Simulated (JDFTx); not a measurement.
## TeAs in JDFTx: convergence with cutoff

Crystal: TeAs.

```
CELL_PARAMETERS angstrom
0.00000 2.96767 2.96767
2.96767 0.00000 2.96767
2.96767 2.96767 0.00000
ATOMIC_POSITIONS crystal
Te 0.49775 0.50603 0.49765
As 0.99884 0.99600 0.00063
```

The cell comes from a database or a generator and needn't be the stable form of this composition.

The cell isn't the ideal one: atoms moved at random, drawn with an rms of 0.02 Å.

```yaml
Program: JDFTx 1.7.0 (patched build)
Task: convergence study
Functional: LDA
Potentials_or_basis: PseudoDojo-SR-LDA-0.4.1-stringent
Cutoff: 544 eV
Density_cutoff: 4354 eV
k_mesh: 3 × 3 × 3
Occupations: fermi-dirac, width 0.05 eV
Spin: no spin polarisation
```

These are the settings of the first run; the series varies cutoff, with any setting tied to it.

Hardware: 1 thread of Intel(R) Xeon(R) Platinum 8488C (Sapphire Rapids) (shared host).

The values tried are 544.228 eV, 680.285 eV, 816.342 eV, 952.399 eV, 1088.45 eV, 1224.51 eV, 1360.57 eV, 1551.05 eV, 1850.37 eV, loosest first. From which on does the pressure stay within 0.1 GPa of the tightest run that finished?

From 1551.05 eV on.

| cutoff | energy less the tightest run, at zero smearing (meV/atom) | pressure (GPa) | largest force (eV/Å) | SCF cycles | CPU time (s) | peak memory (GiB) |
| --- | --- | --- | --- | --- | --- | --- |
| 544.228 eV | 157011.98 | -2495.51 | 0.165 | 11 | 15 | 0.07 |
| 680.285 eV | 55689.81 | -1290.54 | 0.111 | 11 | 25 | 0.09 |
| 816.342 eV | 16032.68 | -539.04 | 0.080 | 11 | 33 | 0.1 |
| 952.399 eV | 3659.04 | -178.68 | 0.099 | 11 | 51 | 0.12 |
| 1088.45 eV | 564.77 | -43.87 | 0.092 | 11 | 52 | 0.13 |
| 1224.51 eV | 50.71 | -10.45 | 0.096 | 11 | 58 | 0.17 |
| 1360.57 eV | 2.94 | -5.54 | 0.094 | 11 | 81 | 0.18 |
| 1551.05 eV | 1.22 | -5.33 | 0.094 | 11 | 88 | 0.23 |
| 1850.37 eV | 0.00 | -5.32 | 0.094 | 11 | 110 | 0.26 |

Against the tightest run, the largest force stays within 0.005 eV/Å from 1088.45 eV on. Not settled before the last step: the energy (to 1 meV/atom). The tightest run that finished is the yardstick and may itself not be fully converged.

Caveat, for the tightest run too: the k mesh is coarse (spacing up to 0.61 Å⁻¹), so the values aren't converged. The run has no spin-orbit coupling, so splittings on Te are missing.
